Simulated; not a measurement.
**Nb3Ru: the effect of functional**

Crystal: Nb3Ru.

```
Ru Nb
1.0
     0.00000    3.23185    3.23185
     3.23185    0.00000    3.23185
     3.23185    3.23185    0.00000
Ru Nb
1 3
Direct
  0.00000 0.00000 0.00000
  0.50000 0.50000 0.50000
  0.75000 0.75000 0.75000
  0.25000 0.25000 0.25000
```

The cell comes from a database or a generator and needn't be the stable form of this composition.

Alike in all runs:

| Property | Result |
| --- | --- |
| Program | unnamed code |
| Task | band structure |
| Potentials or basis | built-in PAW |
| k mesh | 4 × 4 × 4 |
| Occupations | fermi-dirac, width 0.05 eV |
| Spin | no spin polarisation |

Q: One run gave: pressure -11.4 GPa. Which functional did it use?
A. PBEsol
B. r2SCAN
C. LDA

A: C.

```tsv
functional	cutoff	pressure (GPa)
LDA	420 eV	-11.4
PBEsol	420 eV	-7.2
r2SCAN	500 eV	-2.4
```

Caveats: all runs use coarse meshes; the PAW data sets come from PBE, with cores solved anew for the run's functional, which leaves a small shift of forces and pressure.

Not every run made on this cell is shown here.

Wall time of the runs with 4 atoms in the input: PBEsol band structure, 3.4 s; LDA band structure, 5.2 s; r2SCAN band structure, 6.8 s. They ran on 2 threads of AMD EPYC 7R43 (Zen 3). Each time covers all that its run computed. The hosts were shared, and the program was a development build.
